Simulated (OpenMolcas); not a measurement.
# Tm⁴⁺: CASSCF and CASPT2 terms and fine-structure levels, part 2 of 2

Aim: the low terms and levels of Tm⁴⁺, with their order and spacing, then second-order correlation under several settings.

OpenMolcas 26.06; ANO-RCC-VDZP, DKH2, active space 11 electrons in 7 orbitals (4f), orbitals: per spin and parity.

## 6. CASPT2: IPEA 0.25, imaginary shift 0.1 (closed shells correlated: 5s 5p)

Input file a.inp:

```
>>> COPY JOB001 $Project.JobIph
&CASPT2
Multistate=35 1 2 3 4 5 6 7 8 9 10 11 12 13 14 15 16 17 18 19 20 21 22
23 24 25 26 27 28 29 30 31 32 33 34 35
Frozen=14 9
IPEA=0.25
Imaginary=0.1
MaxIter=60
WThr=0.0 0.3 0.05
PrWF=0.5
NoMix
>>> COPY JOB002 $Project.JobIph
&CASPT2
Multistate=96 1 2 3 4 5 6 7 8 9 10 11 12 13 14 15 16 17 18 19 20 21 22
23 24 25 26 27 28 29 30 31 32 33 34 35 36 37 38 39 40 41 42 43 44 45 46
47 48 49 50 51 52 53 54 55 56 57 58 59 60 61 62 63 64 65 66 67 68 69 70
71 72 73 74 75 76 77 78 79 80 81 82 83 84 85 86 87 88 89 90 91 92 93 94
95 96
NoMult
Frozen=14 9
IPEA=0.25
Imaginary=0.1
MaxIter=60
WThr=0.0 0.3 0.05
PrWF=0.5
NoMix
```

Log:

```text
Orbital specifications:
      -----------------------

      Symmetry species                           1   2
                                                ag  au
      Frozen orbitals                           14   9
      Inactive orbitals                          1   3
      Active orbitals                            0   7
      Secondary orbitals                        21  13
      Deleted orbitals                           0   0
      Number of basis functions                 36  32
Type of calculation                        MS-CASPT2
      Fock operator                              state-specific
      IPEA shift                                 0.25
      Real shift                                 0.00
      Imaginary shift                            0.10
      The input orbitals will be transformed to quasi-canonical
Reference energy:      -13551.9175136061
      E2 (Non-variational):      -0.6669625958
      Shift correction:          -0.0001732131
      E2 (Variational):          -0.6671358089
      Total energy:          -13552.5846494150
      Residual norm:              0.0000002791
      Reference weight:           0.91090
      Contributions to the CASPT2 correlation energy
      Active & Virtual Only:         -0.2981729417
      One Inactive Excited:          -0.2232007178
      Two Inactive Excited:          -0.1455889363
Reference energy:      -13551.9175136061
      E2 (Non-variational):      -0.6672706646
      Shift correction:          -0.0001735993
      E2 (Variational):          -0.6674442639
      Total energy:          -13552.5849578700
      Residual norm:              0.0000002937
      Reference weight:           0.91080
      Contributions to the CASPT2 correlation energy
      Active & Virtual Only:         -0.2983423954
      One Inactive Excited:          -0.2233406176
      Two Inactive Excited:          -0.1455876517
::    CASPT2 Root  1     Total energy: -13552.58464941
::    CASPT2 Root  2     Total energy: -13552.58495787
::    CASPT2 Root  3     Total energy: -13552.58445952
::    CASPT2 Root  4     Total energy: -13552.58489269
::    CASPT2 Root  5     Total energy: -13552.58474749
::    CASPT2 Root  6     Total energy: -13552.58428116
::    CASPT2 Root  7     Total energy: -13552.58519119
::    CASPT2 Root  8     Total energy: -13552.58537096
::    CASPT2 Root  9     Total energy: -13552.58419994
::    CASPT2 Root 10     Total energy: -13552.58542574
::    CASPT2 Root 11     Total energy: -13552.58355202
::    CASPT2 Root 12     Total energy: -13552.58421502
::    CASPT2 Root 13     Total energy: -13552.58578006
::    CASPT2 Root 14     Total energy: -13552.50673014
::    CASPT2 Root 15     Total energy: -13552.50691861
::    CASPT2 Root 16     Total energy: -13552.50707393
::    CASPT2 Root 17     Total energy: -13552.50780414
::    CASPT2 Root 18     Total energy: -13552.50720015
::    CASPT2 Root 19     Total energy: -13552.50719069
::    CASPT2 Root 20     Total energy: -13552.50717051
::    CASPT2 Root 21     Total energy: -13552.50720780
::    CASPT2 Root 22     Total energy: -13552.46076050
::    CASPT2 Root 23     Total energy: -13552.46032974
::    CASPT2 Root 24     Total energy: -13552.46065798
::    CASPT2 Root 25     Total energy: -13552.46086096
::    CASPT2 Root 26     Total energy: -13552.46107669
::    CASPT2 Root 27     Total energy: -13552.46145049
::    CASPT2 Root 28     Total energy: -13552.46044787
::    CASPT2 Root 29     Total energy: -13552.46131929
::    CASPT2 Root 30     Total energy: -13552.46004341
Orbital specifications:
      -----------------------

      Symmetry species                           1   2
                                                ag  au
      Frozen orbitals                           14   9
      Inactive orbitals                          1   3
      Active orbitals                            0   7
      Secondary orbitals                        21  13
      Deleted orbitals                           0   0
      Number of basis functions                 36  32
Type of calculation                        SS-CASPT2
      Fock operator                              state-specific
      IPEA shift                                 0.25
      Real shift                                 0.00
      Imaginary shift                            0.10
      The input orbitals will be transformed to quasi-canonical
Reference energy:      -13551.8298886860
      E2 (Non-variational):      -0.6737379458
      Shift correction:          -0.0001821320
      E2 (Variational):          -0.6739200777
      Total energy:          -13552.5038087637
      Residual norm:              0.0000001781
      Reference weight:           0.90958
      Contributions to the CASPT2 correlation energy
      Active & Virtual Only:         -0.3033085630
      One Inactive Excited:          -0.2245808733
      Two Inactive Excited:          -0.1458485094
Reference energy:      -13551.8298886859
      E2 (Non-variational):      -0.6734618774
      Shift correction:          -0.0001817883
      E2 (Variational):          -0.6736436657
      Total energy:          -13552.5035323516
      Residual norm:              0.0000001867
      Reference weight:           0.90967
      Contributions to the CASPT2 correlation energy
      Active & Virtual Only:         -0.3032705754
      One Inactive Excited:          -0.2243456105
      Two Inactive Excited:          -0.1458456916
::    CASPT2 Root  1     Total energy: -13552.50380876
::    CASPT2 Root  2     Total energy: -13552.50353235
::    CASPT2 Root  3     Total energy: -13552.50360094
::    CASPT2 Root  4     Total energy: -13552.50359497
::    CASPT2 Root  5     Total energy: -13552.50367368
::    CASPT2 Root  6     Total energy: -13552.50358305
::    CASPT2 Root  7     Total energy: -13552.50368680
::    CASPT2 Root  8     Total energy: -13552.50360659
::    CASPT2 Root  9     Total energy: -13552.50359442
::    CASPT2 Root 10     Total energy: -13552.50367806
::    CASPT2 Root 11     Total energy: -13552.50371145
::    CASPT2 Root 12     Total energy: -13552.47709881
::    CASPT2 Root 13     Total energy: -13552.47711199
::    CASPT2 Root 14     Total energy: -13552.47707733
::    CASPT2 Root 15     Total energy: -13552.47721410
::    CASPT2 Root 16     Total energy: -13552.47709063
::    CASPT2 Root 17     Total energy: -13552.47720695
::    CASPT2 Root 18     Total energy: -13552.47702199
::    CASPT2 Root 19     Total energy: -13552.47699754
::    CASPT2 Root 20     Total energy: -13552.47700396
::    CASPT2 Root 21     Total energy: -13552.45908552
::    CASPT2 Root 22     Total energy: -13552.45915807
::    CASPT2 Root 23     Total energy: -13552.45909880
::    CASPT2 Root 24     Total energy: -13552.45899889
::    CASPT2 Root 25     Total energy: -13552.45912032
::    CASPT2 Root 26     Total energy: -13552.46006884
::    CASPT2 Root 27     Total energy: -13552.45941570
::    CASPT2 Root 28     Total energy: -13552.45919618
::    CASPT2 Root 29     Total energy: -13552.45940015
::    CASPT2 Root 30     Total energy: -13552.45923760
```

Time for this run: 44 s (1 thread of Arm Neoverse V2, shared host).


The roots that group into whole terms:

```csv
configuration,term,E (eV),spread (cm-1)
4f¹¹,⁴I°,0.0000,489
4f¹¹,⁴S°,2.101,0
4f¹¹,⁴F°,2.113,135
4f¹¹,²H°(1),2.207,61
4f¹¹,²G°,2.929,48
4f¹¹,⁴G°,3.374,309
4f¹¹,²K°,3.412,260
4f¹¹,²P°,3.976,0
4f¹¹,²D°(1),4.000,134
4f¹¹,²I°,5.425,115
4f¹¹,⁴D°,5.553,109
4f¹¹,²L°,5.617,880
4f¹¹,²H°(2),6.145,81
4f¹¹,²D°(2),6.185,45
4f¹¹,²F°,7.309,55
```

Levels with spin-orbit coupling, from the RASSI matrix with the averaged CASPT2 term energies on its diagonal:

```
Configuration    Term     J  E (eV)  Leading %
         4f¹¹     ⁴I°  15/2  0.0000         97
         4f¹¹     ⁴I°  13/2   0.986         99
         4f¹¹     ⁴I°  11/2   1.513         80
         4f¹¹     ⁴I°   9/2   1.823         50
         4f¹¹     ⁴F°   9/2   2.334         56
         4f¹¹     ⁴S°   3/2   2.824         66
         4f¹¹  ²H°(1)  11/2   2.895         57
         4f¹¹     ⁴F°   7/2   3.152         90
         4f¹¹     ⁴F°   5/2   3.412         84
         4f¹¹     ⁴F°   3/2   3.441         59
         4f¹¹     ²G°   9/2   3.656         30
         4f¹¹     ⁴G°  11/2   4.082         72
         4f¹¹     ²K°  15/2   4.174         92
         4f¹¹     ²G°   7/2   4.247         62
         4f¹¹     ⁴G°   9/2   4.293         77
         4f¹¹     ²P°   3/2   4.793         35
         4f¹¹     ²K°  13/2   4.973         91
         4f¹¹     ²P°   1/2   5.041         94
         4f¹¹     ⁴G°   5/2   5.223         85
         4f¹¹     ⁴G°   7/2   5.240         69
         4f¹¹  ²D°(1)   5/2   5.353         66
         4f¹¹     ²G°   9/2   5.454         38
         4f¹¹     ⁴D°   5/2   6.025         48
         4f¹¹     ⁴D°   7/2   6.302         95
```

## 7. CASPT2: IPEA 0.5, imaginary shift 0.1 (closed shells correlated: 5s 5p)

Changes to a.inp since step 6:

```diff
@@ -5,3 +5,3 @@
 Frozen=14 9
-IPEA=0.25
+IPEA=0.5
 Imaginary=0.1
@@ -20,3 +20,3 @@
 Frozen=14 9
-IPEA=0.25
+IPEA=0.5
 Imaginary=0.1
```

Log:

```text
Orbital specifications:
      -----------------------

      Symmetry species                           1   2
                                                ag  au
      Frozen orbitals                           14   9
      Inactive orbitals                          1   3
      Active orbitals                            0   7
      Secondary orbitals                        21  13
      Deleted orbitals                           0   0
      Number of basis functions                 36  32
Type of calculation                        MS-CASPT2
      Fock operator                              state-specific
      IPEA shift                                 0.50
      Real shift                                 0.00
      Imaginary shift                            0.10
      The input orbitals will be transformed to quasi-canonical
Reference energy:      -13551.9175136061
      E2 (Non-variational):      -0.6612732520
      Shift correction:          -0.0001678859
      E2 (Variational):          -0.6614411379
      Total energy:          -13552.5789547440
      Residual norm:              0.0000002187
      Reference weight:           0.91242
      Contributions to the CASPT2 correlation energy
      Active & Virtual Only:         -0.2945121675
      One Inactive Excited:          -0.2212926720
      Two Inactive Excited:          -0.1454684126
Reference energy:      -13551.9175136061
      E2 (Non-variational):      -0.6615962901
      Shift correction:          -0.0001682312
      E2 (Variational):          -0.6617645213
      Total energy:          -13552.5792781274
      Residual norm:              0.0000002311
      Reference weight:           0.91232
      Contributions to the CASPT2 correlation energy
      Active & Virtual Only:         -0.2946635503
      One Inactive Excited:          -0.2214666590
      Two Inactive Excited:          -0.1454660808
::    CASPT2 Root  1     Total energy: -13552.57895474
::    CASPT2 Root  2     Total energy: -13552.57927813
::    CASPT2 Root  3     Total energy: -13552.57892316
::    CASPT2 Root  4     Total energy: -13552.57918562
::    CASPT2 Root  5     Total energy: -13552.57905773
::    CASPT2 Root  6     Total energy: -13552.57880487
::    CASPT2 Root  7     Total energy: -13552.57937244
::    CASPT2 Root  8     Total energy: -13552.57954959
::    CASPT2 Root  9     Total energy: -13552.57875135
::    CASPT2 Root 10     Total energy: -13552.57963954
::    CASPT2 Root 11     Total energy: -13552.57833694
::    CASPT2 Root 12     Total energy: -13552.57878325
::    CASPT2 Root 13     Total energy: -13552.57990882
::    CASPT2 Root 14     Total energy: -13552.50020672
::    CASPT2 Root 15     Total energy: -13552.50044361
::    CASPT2 Root 16     Total energy: -13552.50032184
::    CASPT2 Root 17     Total energy: -13552.50090572
::    CASPT2 Root 18     Total energy: -13552.50088443
::    CASPT2 Root 19     Total energy: -13552.50083447
::    CASPT2 Root 20     Total energy: -13552.50083493
::    CASPT2 Root 21     Total energy: -13552.50089062
::    CASPT2 Root 22     Total energy: -13552.45445169
::    CASPT2 Root 23     Total energy: -13552.45415902
::    CASPT2 Root 24     Total energy: -13552.45438879
::    CASPT2 Root 25     Total energy: -13552.45466844
::    CASPT2 Root 26     Total energy: -13552.45481807
::    CASPT2 Root 27     Total energy: -13552.45514681
::    CASPT2 Root 28     Total energy: -13552.45420904
::    CASPT2 Root 29     Total energy: -13552.45504905
::    CASPT2 Root 30     Total energy: -13552.45386266
Orbital specifications:
      -----------------------

      Symmetry species                           1   2
                                                ag  au
      Frozen orbitals                           14   9
      Inactive orbitals                          1   3
      Active orbitals                            0   7
      Secondary orbitals                        21  13
      Deleted orbitals                           0   0
      Number of basis functions                 36  32
Type of calculation                        SS-CASPT2
      Fock operator                              state-specific
      IPEA shift                                 0.50
      Real shift                                 0.00
      Imaginary shift                            0.10
      The input orbitals will be transformed to quasi-canonical
Reference energy:      -13551.8298886860
      E2 (Non-variational):      -0.6672203199
      Shift correction:          -0.0001749607
      E2 (Variational):          -0.6673952807
      Total energy:          -13552.4972839666
      Residual norm:              0.0000001483
      Reference weight:           0.91134
      Contributions to the CASPT2 correlation energy
      Active & Virtual Only:         -0.2991790241
      One Inactive Excited:          -0.2223460485
      Two Inactive Excited:          -0.1456952473
Reference energy:      -13551.8298886859
      E2 (Non-variational):      -0.6669036208
      Shift correction:          -0.0001746541
      E2 (Variational):          -0.6670782748
      Total energy:          -13552.4969669608
      Residual norm:              0.0000001548
      Reference weight:           0.91142
      Contributions to the CASPT2 correlation energy
      Active & Virtual Only:         -0.2991411637
      One Inactive Excited:          -0.2220722186
      Two Inactive Excited:          -0.1456902384
::    CASPT2 Root  1     Total energy: -13552.49728397
::    CASPT2 Root  2     Total energy: -13552.49696696
::    CASPT2 Root  3     Total energy: -13552.49706180
::    CASPT2 Root  4     Total energy: -13552.49704984
::    CASPT2 Root  5     Total energy: -13552.49713619
::    CASPT2 Root  6     Total energy: -13552.49702252
::    CASPT2 Root  7     Total energy: -13552.49714039
::    CASPT2 Root  8     Total energy: -13552.49705851
::    CASPT2 Root  9     Total energy: -13552.49701728
::    CASPT2 Root 10     Total energy: -13552.49713239
::    CASPT2 Root 11     Total energy: -13552.49716630
::    CASPT2 Root 12     Total energy: -13552.47041282
::    CASPT2 Root 13     Total energy: -13552.47042168
::    CASPT2 Root 14     Total energy: -13552.47028245
::    CASPT2 Root 15     Total energy: -13552.47046307
::    CASPT2 Root 16     Total energy: -13552.47029707
::    CASPT2 Root 17     Total energy: -13552.47043820
::    CASPT2 Root 18     Total energy: -13552.47024588
::    CASPT2 Root 19     Total energy: -13552.47021035
::    CASPT2 Root 20     Total energy: -13552.47021626
::    CASPT2 Root 21     Total energy: -13552.45303917
::    CASPT2 Root 22     Total energy: -13552.45301094
::    CASPT2 Root 23     Total energy: -13552.45287611
::    CASPT2 Root 24     Total energy: -13552.45274518
::    CASPT2 Root 25     Total energy: -13552.45281047
::    CASPT2 Root 26     Total energy: -13552.45348026
::    CASPT2 Root 27     Total energy: -13552.45289075
::    CASPT2 Root 28     Total energy: -13552.45288494
::    CASPT2 Root 29     Total energy: -13552.45297302
::    CASPT2 Root 30     Total energy: -13552.45305519
```

This run: 45 s of run time, 1 thread of Arm Neoverse V2, shared host.

SS-CASPT2: lowest energy less the reference's lowest, -0.6616 hartree; reference weights 0.907 to 0.913.

The roots that group into whole terms:

```csv
configuration,term,E (eV),spread (cm-1)
4f¹¹,⁴I°,0.0000,345
4f¹¹,⁴S°,2.133,0
4f¹¹,⁴F°,2.135,150
4f¹¹,²H°(1),2.232,70
4f¹¹,²G°,2.960,55
4f¹¹,⁴G°,3.390,282
4f¹¹,²K°,3.429,204
4f¹¹,²P°,4.013,1
4f¹¹,²D°(1),4.035,168
4f¹¹,²I°,5.456,222
4f¹¹,⁴D°,5.569,157
4f¹¹,²L°,5.629,466
4f¹¹,²H°(2),6.182,126
4f¹¹,²D°(2),6.221,55
4f¹¹,²F°,7.348,75
```

Levels with spin-orbit coupling, from the RASSI matrix with the averaged CASPT2 term energies on its diagonal:

| Configuration | Term | J | E (eV) | g | Leading % | Second |
| --- | --- | --- | --- | --- | --- | --- |
| 4f¹¹ | ⁴I° | 15/2 | 0.0000 | 1.196 | 97 | 3 ²K° |
| 4f¹¹ | ⁴I° | 13/2 | 0.985 | 1.107 | 99 |  |
| 4f¹¹ | ⁴I° | 11/2 | 1.518 | 0.991 | 81 | 18 ²H°(1) |
| 4f¹¹ | ⁴I° | 9/2 | 1.835 | 0.886 | 52 | 24 ²H°(1) |
| 4f¹¹ | ⁴F° | 9/2 | 2.351 | 1.140 | 57 | 26 ⁴I° |
| 4f¹¹ | ⁴S° | 3/2 | 2.856 | 1.670 | 65 | 20 ²P° |
| 4f¹¹ | ²H°(1) | 11/2 | 2.913 | 1.112 | 57 | 24 ⁴G° |
| 4f¹¹ | ⁴F° | 7/2 | 3.175 | 1.206 | 90 | 9 ²G° |
| 4f¹¹ | ⁴F° | 5/2 | 3.436 | 1.053 | 84 | 13 ²D°(1) |
| 4f¹¹ | ⁴F° | 3/2 | 3.468 | 0.789 | 59 | 21 ²D°(1) |
| 4f¹¹ | ²G° | 9/2 | 3.677 | 1.066 | 30 | 28 ⁴F° |
| 4f¹¹ | ⁴G° | 11/2 | 4.101 | 1.220 | 72 | 25 ²H°(1) |
| 4f¹¹ | ²K° | 15/2 | 4.190 | 1.064 | 92 | 5 ²L° |
| 4f¹¹ | ²G° | 7/2 | 4.274 | 0.949 | 62 | 28 ⁴G° |
| 4f¹¹ | ⁴G° | 9/2 | 4.311 | 1.114 | 77 | 15 ²H°(1) |
| 4f¹¹ | ²P° | 3/2 | 4.825 | 1.034 | 35 | 27 ⁴F° |
| 4f¹¹ | ²K° | 13/2 | 4.990 | 0.946 | 91 | 8 ²I° |
| 4f¹¹ | ²P° | 1/2 | 5.076 | 0.625 | 94 | 6 ⁴D° |
| 4f¹¹ | ⁴G° | 5/2 | 5.242 | 0.635 | 86 | 7 ²D°(1) |
| 4f¹¹ | ⁴G° | 7/2 | 5.260 | 0.964 | 69 | 28 ²G° |
| 4f¹¹ | ²D°(1) | 5/2 | 5.384 | 1.152 | 68 | 15 ⁴F° |
| 4f¹¹ | ²G° | 9/2 | 5.478 | 1.045 | 38 | 35 ²H°(1) |
| 4f¹¹ | ⁴D° | 5/2 | 6.050 | 1.265 | 48 | 37 ²D°(2) |
| 4f¹¹ | ⁴D° | 7/2 | 6.318 | 1.413 | 95 | 4 ²F° |

## 8. The methods side by side

A. CASSCF
B. SS-CASPT2, IPEA 0.25, imaginary shift 0.1 (closed shells correlated: 5s 5p)
C. SS-CASPT2, IPEA 0.5, imaginary shift 0.1 (closed shells correlated: 5s 5p)

Energies in eV above each method's lowest level.

```csv
level,A,B,C
4f¹¹ ⁴I°_15/2,0.0000,0.0000,0.0000
4f¹¹ ⁴I°_13/2,0.9824,0.986,0.985
4f¹¹ ⁴I°_11/2,1.5432,1.513,1.518
4f¹¹ ⁴I°_9/2,1.9092,1.823,1.835
4f¹¹ ⁴F°_9/2,2.5559,2.334,2.351
4f¹¹ ²H°_11/2(1),3.0914,2.895,2.913
4f¹¹ ⁴S°_3/2,3.1600,2.824,2.856
4f¹¹ ⁴F°_7/2,3.4451,3.152,3.175
4f¹¹ ⁴F°_5/2,3.7276,3.412,3.436
4f¹¹ ⁴F°_3/2,3.7591,3.441,3.468
4f¹¹ ²K°_15/2,4.3505,4.174,4.190
4f¹¹ ⁴G°_11/2,4.4433,4.082,4.101
4f¹¹ ²G°_7/2,4.5485,4.247,4.274
4f¹¹ ⁴G°_9/2,4.6467,4.293,4.311
4f¹¹ ²K°_13/2,5.1627,4.973,4.990
4f¹¹ ²P°_1/2,5.4712,5.041,5.076
4f¹¹ ⁴G°_7/2,5.6134,5.240,5.260
4f¹¹ ⁴G°_5/2,5.6540,5.223,5.242
4f¹¹ ²D°_5/2(1),5.7524,5.353,5.384
4f¹¹ ²I°_11/2,6.7298,6.305,6.336
4f¹¹ ²L°_17/2,6.7889,6.465,6.476
4f¹¹ ⁴D°_7/2,6.9556,6.302,6.318
4f¹¹ ²I°_13/2,7.0604,6.682,6.710
4f¹¹ ⁴D°_3/2,7.3752,6.739,6.760
4f¹¹ ²L°_15/2,7.7124,7.395,7.407
4f¹¹ ²H°_9/2(2),8.0129,7.511,7.548
4f¹¹ ⁴D°_1/2,8.0846,7.446,7.462
```

## 9. Results

The summary covers parts 1 to 2.

| quantity | value |
| --- | --- |
| method | SS-CASPT2, IPEA 0.25, imaginary shift 0.1 (closed shells correlated: 5s 5p) |
| lowest level | 4f¹¹ ⁴I°_15/2, 97 % of that term, g = 1.196 |
| ground level listed by NIST | 4I°15/2 |
| first excited level | 4f¹¹ ⁴I°_13/2 at 0.986 eV |
| lowest level of another term | 4f¹¹ ⁴F°_9/2 at 2.334 eV |
| spin-orbit lowering of the lowest level | 1.2078 eV |
| strongest of the lines computed, by gA (one parity, so forbidden lines), at CASSCF energies | 4f¹¹ ²K°_15/2 → 4f¹¹ ⁴I°_15/2, 285 nm, A = 3.61e+01 s⁻¹ |

What each method costs and misses:

```csv
method,time of its own steps,time with the reference,mean absolute difference from method B (cm-1)
A. CASSCF,40 s,40 s,2600
"B. SS-CASPT2, IPEA 0.25, imaginary shift 0.1, +5s 5p",44 s,84 s,0
"C. SS-CASPT2, IPEA 0.5, imaginary shift 0.1, +5s 5p",45 s,84 s,160
```

Times are of one thread on a shared host.

The multiplet ⁴I° is inverted; its intervals divided by the larger J differ by 84 % of their mean, where Landé's rule for pure LS coupling makes them equal. Second-order correlation (method B) scales the levels of the lowest configuration above 5000 cm⁻¹ by 0.89 to 1.00. Only the configurations of the active space and the roots asked for are present. Not all states of the active space went into the spin-orbit step. CASPT2 does not keep the components of a term degenerate, and the means are used. High states of lower spin are left out of the spin-orbit mixing. The basis is small and contracted for the neutral atom, so it is rough for this charge. Only valence configurations of the active space appear, up to the ionisation limit; * or ° marks odd parity.
